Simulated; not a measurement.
# C2H9AlSe: trial inputs and their diagnosis

3 inputs were typed for C2H9AlSe. Each is run as it stands; the log then has to tell whether the result can be used.

Computed with an electronic-structure code, Gaussian basis. Level: the settings change from run to run.

## Step 1: The molecule

The structure was relaxed beforehand with PBE0-D4 in a triple-zeta def2 set.

SMILES `[CH3][AlH-]([CH3])[SeH2+]`, 13 atoms, charge 0, spin multiplicity 1.

Atoms are counted from 1 here; the program's logs count them from 0.

Bond lengths: C1–Al2 1.970 Å, C1–H5 1.096 Å, C1–H6 1.095 Å, C1–H7 1.094 Å, Al2–C3 1.970 Å, Al2–Se4 2.710 Å, Al2–H8 1.605 Å, C3–H9 1.096 Å, C3–H10 1.095 Å, C3–H11 1.094 Å, Se4–H12 1.468 Å, Se4–H13 1.470 Å. Angles: Al2–C1–H5 110.0°, Al2–C1–H6 112.7°, Al2–C1–H7 112.8°, H5–C1–H6 106.5°, H5–C1–H7 106.6°, H6–C1–H7 107.9°, C1–Al2–C3 119.4°, C1–Al2–Se4 97.7°, C1–Al2–H8 118.4°, C3–Al2–Se4 100.6°, C3–Al2–H8 118.0°, Se4–Al2–H8 92.0°, Al2–C3–H9 110.2°, Al2–C3–H10 112.5°, Al2–C3–H11 112.8°, H9–C3–H10 106.6°, H9–C3–H11 106.6°, H10–C3–H11 107.9° and more.

## Step 2: Input 1

in.yaml reads:

```yaml
crystal:
  periodic: [false, false, false]
  atoms:
    - {symbol: C, position_ang: [-2.569979, 3.285712, -1.312677]}
    - {symbol: Al, position_ang: [-0.650625, -0.598140, -1.405993]}
    - {symbol: C, position_ang: [3.661427, -0.849722, -1.054752]}
    - {symbol: Se, position_ang: [-2.299809, -2.438397, 4.020609]}
    - {symbol: H, position_ang: [-2.268034, 4.405310, -3.427225]}
    - {symbol: H, position_ang: [-1.643962, 4.740005, 0.369574]}
    - {symbol: H, position_ang: [-4.944388, 3.144764, -0.941937]}
    - {symbol: H, position_ang: [-2.346912, -3.272331, -2.966643]}
    - {symbol: H, position_ang: [4.704886, -0.213460, -3.133920]}
    - {symbol: H, position_ang: [4.536001, 0.628743, 0.633959]}
    - {symbol: H, position_ang: [4.427562, -3.076902, -0.555040]}
    - {symbol: H, position_ang: [-0.414084, -5.061289, 4.042283]}
    - {symbol: H, position_ang: [-0.147202, -0.770629, 5.764103]}
basis:
  gaussian: {orbitals: def2-SVPD}
hamiltonian: {xc: {name: RPBE}, dispersion: d4}
output: {forces: true}
```

Run with:

```
dft run in.yaml --threads 4 --pin off --events-out ev --progress --plain --max-ram 10444MiB
```

Output:

```text
Functional definition: RPBE
  name "RPBE"
  cite "Hammer, Hansen & Nørskov, Phys. Rev. B 59, 7413 (1999) doi:10.1103/PhysRevB.59.7413"
  cite "Perdew, Burke & Ernzerhof, Phys. Rev. Lett. 77, 3865 (1996) doi:10.1103/PhysRevLett.77.3865"
  parameter kappa = 0.804
  parameter beta = 0.06672455060314922
  exchange = rpbe_x(kappa = kappa, mu = beta*pi^2/3)
  correlation = pbe_c(beta = beta)
1594 factors; their error is unknown
mean field evaluation 1: about -74098.8694 eV, gradient 2.3e1 eV
mean field evaluation 2: about -73831.1369 eV, gradient 1.1e2 eV
mean field evaluation 4: about -73856.7988 eV, gradient 1.1e2 eV
mean field evaluation 8: about -74109.3482 eV, gradient 8.7e0 eV
mean field evaluation 16: about -74110.0299 eV, gradient 4.1e-2 eV
mean field evaluation 32: about -74095.3008 eV, gradient 2.8e1 eV
mean field evaluation 64: about -74110.0277 eV, gradient 2.8e-1 eV
mean field evaluation 96: about -74110.0220 eV, gradient 3.8e-1 eV
mean field evaluation 128: about -74106.8122 eV, gradient 1.2e1 eV
mean field evaluation 160: about -74109.8603 eV, gradient 2.4e-3 eV
mean field -74110.03009000 eV, -2723.4933722249 hartree, gradient 3.0e-6 eV, S^2 0.000000; 10 other end points of the search recorded, 0 dependent functions left out
the calculation of the forces begins
reference -74110.03021013 eV, -2723.4933766396 hartree; 34, 34 occupied and 143, 143 virtual orbitals, 1594 factors
Total energy: -74110.39370041 eV, -2723.5067346609 hartree
Atom 0 at    -2.569979     3.285712    -1.312677 Å, force    -0.751677     1.640170    -0.041586 eV/Å
Atom 1 at    -0.650625    -0.598140    -1.405993 Å, force    -0.180974    -0.292693    -0.216361 eV/Å
Atom 2 at     3.661427    -0.849722    -1.054752 Å, force     1.804535    -0.057458     0.072235 eV/Å
Atom 3 at    -2.299809    -2.438397     4.020609 Å, force     1.490930    -0.337414     0.600136 eV/Å
Atom 4 at    -2.268034     4.405310    -3.427225 Å, force    -0.243095    -0.870431     1.661171 eV/Å
Atom 5 at    -1.643962     4.740005     0.369574 Å, force    -0.746622    -1.133556    -1.328578 eV/Å
Atom 6 at    -4.944388     3.144764    -0.941937 Å, force     1.868288     0.125143    -0.288370 eV/Å
Atom 7 at    -2.346912    -3.272331    -2.966643 Å, force     0.307742     0.485843     0.287890 eV/Å
Atom 8 at     4.704886    -0.213460    -3.133920 Å, force    -0.808956    -0.500865     1.633889 eV/Å
Atom 9 at     4.536001     0.628743     0.633959 Å, force    -0.671186    -1.174957    -1.332021 eV/Å
Atom 10 at     4.427562    -3.076902    -0.555040 Å, force    -0.590336     1.757500    -0.388958 eV/Å
Atom 11 at    -0.414084    -5.061289     4.042283 Å, force    -0.692285     0.963437    -0.015703 eV/Å
Atom 12 at    -0.147202    -0.770629     5.764103 Å, force    -0.786365    -0.604718    -0.643744 eV/Å
Dipole moment:    -0.176591    -0.304926    -0.155009 e Å
```

Wall time 17 s (4 threads of Arm Neoverse V1, shared host); peak memory 0.4 GiB.

Diagnosis: The run converged, but a converged run isn't a right one. The geometry is stretched to more than twice its size. The shortest distance is 2.41 Å (C1–H7), against 1.09 Å in the relaxed molecule. Its energy is no property of the relaxed molecule. Cure: use the relaxed coordinates.

## Step 3: Input 2

in.yaml reads:

```yaml
crystal:
  periodic: [false, false, false]
  atoms:
    - {symbol: C, position_ang: [-1.168172, 1.493505, -0.596671]}
    - {symbol: Al, position_ang: [-0.295739, -0.271882, -0.639088]}
    - {symbol: C, position_ang: [1.664285, -0.386237, -0.479433]}
    - {symbol: Se, position_ang: [-1.045368, -1.108362, 1.827549]}
    - {symbol: H, position_ang: [-1.030924, 2.002414, -1.557829]}
    - {symbol: H, position_ang: [-0.747255, 2.154548, 0.167988]}
    - {symbol: H, position_ang: [-2.247449, 1.429438, -0.428153]}
    - {symbol: H, position_ang: [-1.066778, -1.487423, -1.348474]}
    - {symbol: H, position_ang: [2.138585, -0.097027, -1.424509]}
    - {symbol: H, position_ang: [2.061819, 0.285792, 0.288163]}
    - {symbol: H, position_ang: [2.012528, -1.398592, -0.252291]}
    - {symbol: H, position_ang: [-0.188220, -2.300586, 1.837401]}
    - {symbol: H, position_ang: [-0.066910, -0.350286, 2.620047]}
basis:
  gaussian: {orbitals: STO-3G}
hamiltonian: {xc: {name: PBE1PBE}}
output: {forces: true}
```

Same command.

Output:

```text
Error: YAML parse error: error: line 19 column 19: hamiltonian.xc: no functional is named "PBE1PBE"; the names, which are not case-sensitive, are SVWN5, SPW92, PBE, PBE0, PBEsol, revPBE, revPBE0, RPBE, rPW86-PBE, HSE06, wPBEh, LC-wPBE, HISS, HF, BLYP, B3LYP, B3LYP5, BHLYP, CAM-B3LYP, r2SCAN, r2SCANh, r2SCAN0, r2SCAN50, B97, wB97, wB97X, wB97X-V, B97M-V, wB97M-V, B2PLYP, B2GP-PLYP, PBE0-DH, PBE-QIDH
  --> <input>:19:19
   |
17 | basis:
18 |   gaussian: {orbitals: STO-3G}
19 | hamiltonian: {xc: {name: PBE1PBE}}
   |                   ^ hamiltonian.xc: no functional is named "PBE1PBE"; the names, which are not case-sensitive, are SVWN5, SPW92, PBE, PBE0, PBEsol, revPBE, revPBE0, RPBE, rPW86-PBE, HSE06, wPBEh, LC-wPBE, HISS, HF, BLYP, B3LYP, B3LYP5, BHLYP, CAM-B3LYP, r2SCAN, r2SCANh, r2SCAN0, r2SCAN50, B97, wB97, wB97X, wB97X-V, B97M-V, wB97M-V, B2PLYP, B2GP-PLYP, PBE0-DH, PBE-QIDH
20 | output: {forces: true}
   |
```

It took 0.05 s on 4 threads of Arm Neoverse V1, shared host.

**Diagnosis.** Refused before any calculation. The method's name isn't one that the program takes here. Cure: name a functional that the program knows.

## Step 4: Input 3

in.yaml reads:

```yaml
crystal:
  periodic: [false, false, false]
  atoms:
    - {symbol: C, position_ang: [-0.700903, 0.896103, -0.417670]}
    - {symbol: Al, position_ang: [-0.177443, -0.163129, -0.447361]}
    - {symbol: C, position_ang: [0.998571, -0.231742, -0.287660]}
    - {symbol: Se, position_ang: [-0.627221, -0.665017, 1.279285]}
    - {symbol: H, position_ang: [-0.721647, 1.201448, -1.090481]}
    - {symbol: H, position_ang: [-0.523079, 1.292729, 0.100793]}
    - {symbol: H, position_ang: [-1.348469, 1.000607, -0.299707]}
    - {symbol: H, position_ang: [-0.640067, -1.041196, -0.809084]}
    - {symbol: H, position_ang: [1.283151, -0.058216, -0.997156]}
    - {symbol: H, position_ang: [1.237091, 0.200055, 0.172898]}
    - {symbol: H, position_ang: [1.408770, -0.839155, -0.176603]}
    - {symbol: H, position_ang: [-0.131754, -1.380352, 1.286181]}
    - {symbol: H, position_ang: [-0.040146, -0.245200, 1.572028]}
basis:
  gaussian: {orbitals: ANO-RCC-VTZP, fitting: {mean_field: def2-universal-jkfit}}
hamiltonian: {xc: {name: PBE0}}
```

Same command.

Output:

```text
Functional definition: PBE0
  name "PBE0"
  cite "Adamo & Barone, J. Chem. Phys. 110, 6158 (1999) doi:10.1063/1.478522"
  cite "Perdew, Burke & Ernzerhof, Phys. Rev. Lett. 77, 3865 (1996) doi:10.1103/PhysRevLett.77.3865"
  parent pbe
  parameter a = 0.25
  parameter kappa = 0.804
  parameter beta = 0.06672455060314922
  exchange = (1 - a)*pbe_x(kappa = kappa, mu = beta*pi^2/3) + a*exact_x
  correlation = pbe_c(beta = beta)
706 factors; integrals over basis functions are off by at most 9.7e-1 eV
mean field evaluation 1: about -74790.5183 eV, gradient 1.5e2 eV
mean field evaluation 2: about -74651.9401 eV, gradient 2.4e2 eV
mean field evaluation 4: about -74830.2528 eV, gradient 1.7e1 eV
mean field evaluation 8: about -74830.8730 eV, gradient 3.6e-1 eV
mean field evaluation 16: about -74830.8733 eV, gradient 7.7e-5 eV
mean field -74830.87326066 eV, -2749.9838701415 hartree, gradient 7.7e-5 eV, S^2 0.000000; 0 other end points of the search recorded, 0 dependent functions left out
reference -74830.87332545 eV, -2749.9838725225 hartree; 34, 34 occupied and 229, 229 virtual orbitals, 706 factors
Total energy: -74830.87332545 eV, -2749.9838725225 hartree
Relativity: scalar
```

It took 6 s on 4 threads of Arm Neoverse V1, shared host; peak memory 0.55 GiB.

**Diagnosis.** It ended without an error, which proves nothing about the input. The geometry is squeezed well below its size. The shortest distance is 0.67 Å (C1–H7), against 1.09 Å in the relaxed molecule. Its energy is no property of the relaxed molecule. To mend it, use the relaxed coordinates.

## Step 5: How the tries ended

```csv
input,level,ended,cause,time
1,RPBE/def2-SVPD,converged,the geometry is stretched to more than twice its size,17 s
2,PBE1PBE/STO-3G,refused,the method's name isn't one that the program takes here,0.05 s
3,PBE0/ANO-RCC-VTZP,converged,the geometry is squeezed well below its size,6 s
```

2 converged, 1 refused. A refusal costs next to no computing time. The dangerous case is the input that converges on a wrong geometry, charge, spin, basis or grid: often only a look at the input shows it.
